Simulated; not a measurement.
**CsPbCl3: the dielectric function from several functionals**

How does CsPbCl3 absorb light if electrons and holes don't interact? Plan: HSE06 for the gap; optics with PBE on 4×4×4; optics with r2SCAN on 4×4×4; optics with PBE and scissors to the HSE06 gap on 4×4×4; optics with PBE with spin-orbit coupling on 4×4×4.

Program: the unnamed code. Level of theory: plane waves, PAW; no local fields, no excitons. These are calculated values, not measurements.

### 1 Starting point

The structure is cubic, space group Pm-3m (No. 221). Conventional cell: a = 5.677 Å, b = 5.677 Å, c = 5.677 Å, α = 90.00°, β = 90.00°, γ = 90.00°. Around Cs (site symmetry m-3m) lie 12 Cl at 4.01 Å. Pb (site symmetry m-3m) has 6 Cl at 2.84 Å as nearest neighbours. Around Cl (site symmetry 4/mmm) lie 2 Pb at 2.84 Å and 4 Cs at 4.01 Å.

Coordinates:

```
CELL_PARAMETERS angstrom
5.67673 0.00000 0.00000
0.00000 5.67673 0.00000
0.00000 0.00000 5.67673
ATOMIC_POSITIONS crystal
Cs 0.00000 0.00000 0.00000
Pb 0.50000 0.50000 0.50000
Cl 0.50000 0.50000 0.00000
Cl 0.00000 0.50000 0.50000
Cl 0.50000 0.00000 0.50000
```

The cell was relaxed beforehand with r2SCAN; those runs aren't shown. Spin-orbit coupling, which matters for Cs, Pb, is in the runs so named alone.

### 2 The gap to aim at

Input file input.yaml:

```yaml
crystal:
  lattice:
    - [5.676729288, 0.0, 0.0]
    - [0.0, 5.676729288, 0.0]
    - [0.0, 0.0, 5.676729288]
  atoms:
    - { symbol: Cs, position: [0.0, 0.0, 0.0] }
    - { symbol: Pb, position: [0.5, 0.5, 0.5] }
    - { symbol: Cl, position: [0.5, 0.5, 0.0] }
    - { symbol: Cl, position: [0.0, 0.5, 0.5] }
    - { symbol: Cl, position: [0.5, 0.0, 0.5] }
kpoints:
  mp_grid: { grid: [2, 2, 2] }
  band_path:
    path: [[0.0, 0.0, 0.0], [0.0, 0.5, 0.0], [0.5, 0.5, 0.0], [0.5, 0.5, 0.5]]
    npoints: 1
hamiltonian:
  xc: hse06
scf:
  occupations: { method: fixed }
  n_extra_bands: 5
output:
  forces: true
  stress: true
  eigenvalues: true
  write_density: true
  write_potential: true
  elf: true
  volumetric_format: npy
```

Run with:

```bash
dft run input.yaml --threads 4 --pin off --max-ram 5529MiB --backend cpu --events-out ev --progress --plain --runs-dir out
```

Standard output:

```text
Warning: output.stress: scf.convergence.dr2_threshold = 1e-7 eV (the SCF's general default) is looser than the 5e-10 eV advised for a printed stress (1e-10 eV for each atom of the cell: 5). What an SCF threshold leaves in a stress goes as its square root, and in the free energy as the threshold itself, and one threshold admits the most on a small cell: of the crystals measured, under no hybrid functional and no lock of the moments, on runs that ended without the residual-converged pass, on stresses that held no estimate of that error, the worst erred by over 100 MPa in a component at 1e-7 eV an atom and by under 5 at 1e-10. Set scf.convergence.dr2_threshold to 5e-10 eV or tighter. The threshold is an SCF's pass mark: one that does not reach it within its budget of iterations ends unconverged, or closes short of it on a stop that the run arms, and scf.convergence.dr2_threshold's page says what that costs each kind of run
Warning: output.stress: scf.exx.energy_threshold = 1e-6 eV is looser than the 5e-8 eV advised for a stress under a hybrid functional (1e-8 eV for each atom of the cell: 5). Every SCF of the exchange loop can meet its threshold on dr2 while the loop round them stops early: no threshold on dr2 bounds what that leaves in the stress. Set scf.exx.energy_threshold to 5e-8 eV or tighter. The threshold is the loop's pass mark: a loop that does not reach it within its budget of cycles ends unconverged, and scf.exx.energy_threshold's page has the law
Warning: RAYON_NUM_THREADS=4 ignored (pool sized by the plan → 4); use --threads N
scf.n_extra_bands = 5 over 22 filled bands (N_el = 44.0): the run solves 27 bands
exact exchange: scf.exx.singularity resolves to wigner_seitz, which cuts the screened interaction at the faces of the exchange supercell's Wigner-Seitz cell, so that each pair interacts once, at the shortest of its separations (the periodic images that this leaves out come, for a point-like exchange hole, to about 0.002 eV on a filled level). The cut falls within the interaction's reach, and what an exchange supercell this small leaves in the energy, the band gaps and, where it is computed, the pressure is not bounded here. The exchange supercell (the smallest cell that an SCF of this deck is solved on times the 2×2×2 mesh of the exchange sum) has its nearest image at L = 11.35 Å, 2.36 times the interaction's range 1/ω = 4.81 Å. A denser mesh of the exchange sum (kpoints.mp_grid; where a k-mesh is refused, the cell repeated along its short axes), shrinks what is left. The k-mesh (kpoints.mp_grid) can leave an error of its own, as it does under a semilocal functional: two runs of this structure under PBE, one on that k-mesh and one on a denser one or on the cell repeated (per cell), show about how large it is in the energy; in a metal the hybrid's can be larger than they show. Converge the k-mesh under the hybrid itself. See scf.exx.q_mesh
Engine: dft, x86_64-unknown-linux-gnu
Pseudopotentials: kind: paw
Pseudopotential: Cs, paw, valence charge 9, recommended cutoff 420 eV (normal), Cs.paw
Pseudopotential: Pb, paw, valence charge 14, recommended cutoff 420 eV (normal), Pb.paw
Pseudopotential: Cl, paw, valence charge 7, recommended cutoff 420 eV (normal), Cl.paw
Functional definition: HSE06
  parameter a = 0.25
  parameter omega = 0.11/bohr
  exchange = pbe_x - a*pbe_x_sr(omega) + a*exact_x_sr(omega)
  correlation = pbe_c
davidson cushion auto → on  (no smearing: the cushion is to keep the highest requested band from converging to the state above it; pin scf.eigensolver.cushion to override)
Crystal: 5 atoms, lattice volume = 182.934 Å³
Basis set: ecut = 420 eV, 3575 PW (Γ), exchange–correlation on 80×80×80 points (8 copies of the dense FFT grid, shifted against one another)
Bands: 27, of which v1, the nominal top of the filled ones, is band 22 counted from 1 (21 counted from 0)
Symmetry: 48 space group operations
Space group: Pm-3m (ITA 221), of the structure as read, at distance tolerance 5.7e-5 Å
k-points: 4 of 8
Non-local potential: Cs, projectors of the file, l = 0: 3, l = 1: 2, l = 2: 2, l = 3: 2
Non-local potential: Pb, projectors of the file, l = 0: 2, l = 1: 2, l = 2: 2, l = 3: 2
Non-local potential: Cl, projectors of the file, l = 0: 2, l = 1: 2, l = 2: 2
PAW form: soft (Blöchl's): semilocal exchange-correlation on the pseudo side does not see the compensation charge
PAW frozen core: Cs, regenerated for the run's functional, and the local potential with it (the file was generated under x = pbe(κ = 0.804, μ = 0.2195149727645171), c = pbe(β = 0.06672455060314922))
PAW frozen core: Pb, regenerated for the run's functional, and the local potential with it (the file was generated under x = pbe(κ = 0.804, μ = 0.2195149727645171), c = pbe(β = 0.06672455060314922))
PAW frozen core: Cl, regenerated for the run's functional, and the local potential with it (the file was generated under x = pbe(κ = 0.804, μ = 0.2195149727645171), c = pbe(β = 0.06672455060314922))
PAW one-centre angular grid: Cs, 194 points (default); XC on 96 Gauss nodes
PAW one-centre angular grid: Pb, 590 points (default); XC on 64 Gauss nodes
PAW one-centre angular grid: Cl, 110 points (default); XC on 64 Gauss nodes
Initial density: superposition of atomic densities (neutral atoms: chi_scale 0, normalization atom), corrected by the library's trained network
Initial wavefunctions: pseudopotential atomic-orbital guess
Functional: x = pbe(κ = 0.804, μ = 0.2195149727645171), c = pbe(β = 0.06672455060314922), warm-up for x = pbe(κ = 0.804, μ = 0.2195149727645171) + 0.25 (exact − pbe) at short range (hse, ω = 0.20786987370883472 Å⁻¹), c = pbe(β = 0.06672455060314922); HSE06 as pw.x's `hse` composes it (authors' and Libxc's form: `xc: wpbeh`)
SCF iter   1: F=—  HF=-20822.809777 eV  |F-HF|=—  |Δ(HF+E_count)|=         —  Δρ=3.56e-3  dr2=2.58e-2  ethr=1.77e-3  ⟨swp⟩=14.0  Hψ=499  notcnv=0
preconditioner: auto → none  [insulator: Δε(μ)=2.089 eV  Ē_g=13.127 eV  n_scr=26 (ndim 8)  ℏωp=17.8 eV  f_vac=0.069]
iter 2 solved again at ethr=4.81e-6 eV; its pass at ethr=5.87e-5 eV (dr2=2.12e-3 eV) is discarded
SCF iter   2: F=—  HF=-20822.804722 eV  |F-HF|=—  |Δ(HF+E_count)|=   5.06e-3  Δρ=1.43e-3  dr2=2.09e-3  ethr=4.81e-6  ⟨swp⟩=5.2  Hψ=614  notcnv=0  defer=9
SCF iter   3: F=-20822.804417 eV  HF=-20822.804423 eV  |F-HF|=6.39e-6  |Δ(HF+E_count)|=   2.99e-4  Δρ=6.13e-4  dr2=3.62e-4  ethr=4.75e-6  ⟨swp⟩=4.5  Hψ=288  notcnv=0  defer=4
SCF 1 stopped early in 3 iterations: F = -20822.804417 eV  dr2 = 3.62e-4
Initial density: handed on by an earlier stage of this run
Initial wavefunctions: those handed on with the density
Functional: x = pbe(κ = 0.804, μ = 0.2195149727645171) + 0.25 (exact − pbe) at short range (hse, ω = 0.20786987370883472 Å⁻¹), c = pbe(β = 0.06672455060314922); HSE06 as pw.x's `hse` composes it (authors' and Libxc's form: `xc: wpbeh`)
Exchange kernel: α = 0.2500, screened, ω = 0.2079 Å⁻¹, Wigner–Seitz truncation, v(0) = 960.2922 eV·Å³, q-mesh 2×2×2, nearest image of the exchange supercell L = 11.35 Å, pair-density grid 27×27×27, without the augmentation charges, whose exchange is taken in its separable form by FFT convolution over the k-point mesh (sized by the pseudopotential files, 40×40×40 at the most), smooth part of the exact exchange by density-matrix convolution
Frozen-core exchange: fock
SCF iter   1: F=—  HF=-20833.523675 eV  |F-HF|=—  |Δ(HF+E_count)|=         —  Δρ=3.73e-3  dr2=2.27e-2  ethr=8.22e-6  ⟨swp⟩=7.5  Hψ=517  notcnv=0
preconditioner: auto → none  [insulator: Δε(μ)=2.871 eV  Ē_g=14.875 eV  n_scr=26 (ndim 8)  ℏωp=17.8 eV  f_vac=0.065]
SCF iter   2: F=—  HF=-20833.515658 eV  |F-HF|=—  |Δ(HF+E_count)|=   8.02e-3  Δρ=1.22e-3  dr2=2.67e-3  ethr=8.22e-6  ⟨swp⟩=3.8  Hψ=330  notcnv=0
SCF iter   3: F=—  HF=-20833.522154 eV  |F-HF|=—  |Δ(HF+E_count)|=   6.50e-3  Δρ=5.07e-4  dr2=4.15e-4  ethr=4.34e-6  ⟨swp⟩=3.2  Hψ=295  notcnv=0
SCF iter   4: F=—  HF=-20833.522042 eV  |F-HF|=—  |Δ(HF+E_count)|=   1.12e-4  Δρ=7.52e-5  dr2=1.13e-5  ethr=8.61e-7  ⟨swp⟩=3.0  Hψ=275  notcnv=0
SCF iter   5: F=-20833.522100 eV  HF=-20833.522100 eV  |F-HF|=6.79e-7  |Δ(HF+E_count)|=   5.87e-5  Δρ=3.19e-5  dr2=1.36e-6  ethr=1.47e-8  ⟨swp⟩=5.2  Hψ=406  notcnv=0
SCF 2 stopped early in 5 iterations: F = -20833.522100 eV  dr2 = 1.36e-6
hybrid outer 1: dexx = +7.756e-3 eV, tail = 2.05e-5 eV
Exchange kernel: α = 0.2500, screened, ω = 0.2079 Å⁻¹, Wigner–Seitz truncation, v(0) = 960.2922 eV·Å³, q-mesh 2×2×2, nearest image of the exchange supercell L = 11.35 Å, pair-density grid 27×27×27, without the augmentation charges, whose exchange is taken in its separable form by FFT convolution over the k-point mesh (sized by the pseudopotential files, 40×40×40 at the most), smooth part of the exact exchange by density-matrix convolution
Frozen-core exchange: fock
SCF iter   1: F=—  HF=-20833.521954 eV  |F-HF|=—  |Δ(HF+E_count)|=         —  Δρ=1.91e-5  dr2=4.97e-7  ethr=2.33e-7  ⟨swp⟩=3.2  Hψ=258  notcnv=0
preconditioner: auto → none  [insulator: Δε(μ)=2.860 eV  Ē_g=14.861 eV  n_scr=26 (ndim 8)  ℏωp=17.8 eV  f_vac=0.072]
SCF iter   2: F=—  HF=-20833.521954 eV  |F-HF|=—  |Δ(HF+E_count)|=   2.19e-7  Δρ=8.06e-6  dr2=6.41e-8  ethr=8.55e-10  ⟨swp⟩=5.5  Hψ=390  notcnv=0
SCF iter   3: F=—  HF=-20833.521954 eV  |F-HF|=—  |Δ(HF+E_count)|=   2.63e-7  Δρ=3.30e-6  dr2=1.18e-8  ethr=8.94e-11  ⟨swp⟩=5.5  Hψ=387  notcnv=0
SCF iter   4: F=-20833.521954 eV  HF=-20833.521954 eV  |F-HF|=4.73e-11  |Δ(HF+E_count)|=   2.60e-9  Δρ=5.18e-7  dr2=5.76e-10  ethr=2.62e-11  ⟨swp⟩=3.0  Hψ=267  notcnv=0
SCF 3 converged in 4 iterations: F = -20833.521954 eV  dr2 = 5.76e-10
  Residual-converged pass: ⟨swp⟩=3.0  Hψ=247  notcnv=0  max |occ|·‖R‖ = 2.3e-6 eV (tolerance 2.4e-6 eV)  dr2=6.03e-10  dr2_onsite=3.47e-11  max |Δocc| = 0.0e0
hybrid outer 2: dexx = +2.481e-7 eV, tail = 6.42e-9 eV, Δε = 1.13e-3 eV (about 2.48e-5 eV left of the loop's levels)
NSCF: frozen V_eff on 4 k-points
hybrid SCF converged: 2 outer / 9 inner (+3 warm-up), last move |dexx| = 2.48e-7 eV, tail = 6.42e-9 eV
Stability not checked: this state was not tested for a lower state beside it, because the functional holds exact exchange (a hybrid, or Hartree-Fock), whose exchange loop this test does not read (fock_operator; see scf.lower_state_search)
Free energy (F): -20833.521954 eV
Frozen-core exchange: fock
Harris-Foulkes:  -20833.521954 eV  (|F-HF|=4.73e-11)
Internal energy: -20833.521954 eV  (E = F + TS)
E sigma→0 (E₀):  -20833.521954 eV
Fermi energy:    3.044680 eV
--- Per-component energies (eV) ---
  E_band       = -311.561746
  E_kinetic    = 912.399379
  E_local      = -2712.973241  (includes V_loc(G=0)·N_el)
  E_nonlocal   = 465.406454
  E_hartree    = 1028.253701
  E_xc         = -575.116778
  E_vxc        = -500.857733  (∫ρ·V_xc dr)
  E_exx        = -93.495926  (= α·E_x^exact, valence–valence)
  E_paw        = -17507.711638  (= ΣΔE_a)
  E_vpaw       = -345.052875  (= ΣTr[D̂ρ^β])
  E_aug_tail   = 0.000321  (compensation charges beyond the density's cutoff)
  E_ewald      = -2350.123886
  E_core_change = -0.160339  (= ΣΔE_core)
  E_smearing   = -0.000000  (= −TS)
  E_closure    = -0.000001  (closes the sum)
  Σ components = -20833.521954   (vs F -20833.521954, Δ=0.00e0)
--- Forces (eV/Å), atoms counted from 1 ---
  atom   1  Cs     0.00000000     0.00000000     0.00000000
  atom   2  Pb    -0.00000000     0.00000000    -0.00000000
  atom   3  Cl     0.00000000     0.00000000    -0.00000000
  atom   4  Cl    -0.00000000     0.00000000     0.00000000
  atom   5  Cl    -0.00000000     0.00000000     0.00000000
  max |Σ_I F_I| component: 1.14e-23 eV/Å
--- Stress (GPa, compression-positive) ---
        1.445246       0.000000       0.000000
        0.000000       1.445246       0.000000
        0.000000       0.000000       1.445246
  P = ⅓ Tr σ = 1.4452 GPa (14.452 kbar)
--- Band table (eV) ---
  k-point 0: bands = ["-19.6993", "-15.3402", "-15.3402", "-15.1206", "-15.1206", "-15.1206", "-13.3240", "-12.5111", "-12.5111", "-5.5153", "-5.5153", "-5.5153", "-3.8212", "-1.7591", "-1.7591", "-1.7591", "0.2681", "0.2681", "0.2681", "0.3833", "0.3833", "0.3833", "7.4021", "8.4346", "8.4346", "9.3766", "9.3766"]
  k-point 1: bands = ["-19.6973", "-15.3400", "-15.2533", "-15.1221", "-15.1221", "-15.1205", "-13.0783", "-12.9139", "-12.5093", "-5.4973", "-5.4943", "-5.4943", "-4.8594", "-1.6691", "-1.6691", "-0.2683", "0.1649", "0.1649", "0.1689", "0.2770", "0.2770", "1.2837", "6.9630", "8.7806", "9.3437", "9.3803", "9.3803"]
  k-point 2: bands = ["-19.6956", "-15.2996", "-15.1981", "-15.1237", "-15.1221", "-15.1221", "-12.9162", "-12.9162", "-12.8028", "-5.6679", "-5.5288", "-5.5288", "-5.4789", "-1.5178", "-0.5247", "0.0553", "0.0553", "0.0884", "0.0884", "0.1422", "0.6940", "2.2006", "6.4732", "6.4732", "8.9605", "9.5606", "9.8628"]
  k-point 3: bands = ["-19.6942", "-15.1981", "-15.1981", "-15.1238", "-15.1238", "-15.1238", "-12.9114", "-12.9114", "-12.9114", "-6.3871", "-5.5645", "-5.5645", "-5.5645", "-0.3216", "-0.3216", "-0.3216", "0.1470", "0.1470", "0.7026", "0.7026", "0.7026", "3.0447", "5.9048", "5.9048", "5.9048", "9.2159", "9.7430"]
```

Run time: 25 s. Hardware: 4 threads of Intel Xeon Platinum 8488C (Sapphire Rapids), shared host; peak memory 1.1 GiB.

HSE06 puts the least direct gap over the mesh and the named points at 2.860 eV, and the least gap at 2.860 eV.

(Continued in part 2 of 4.)
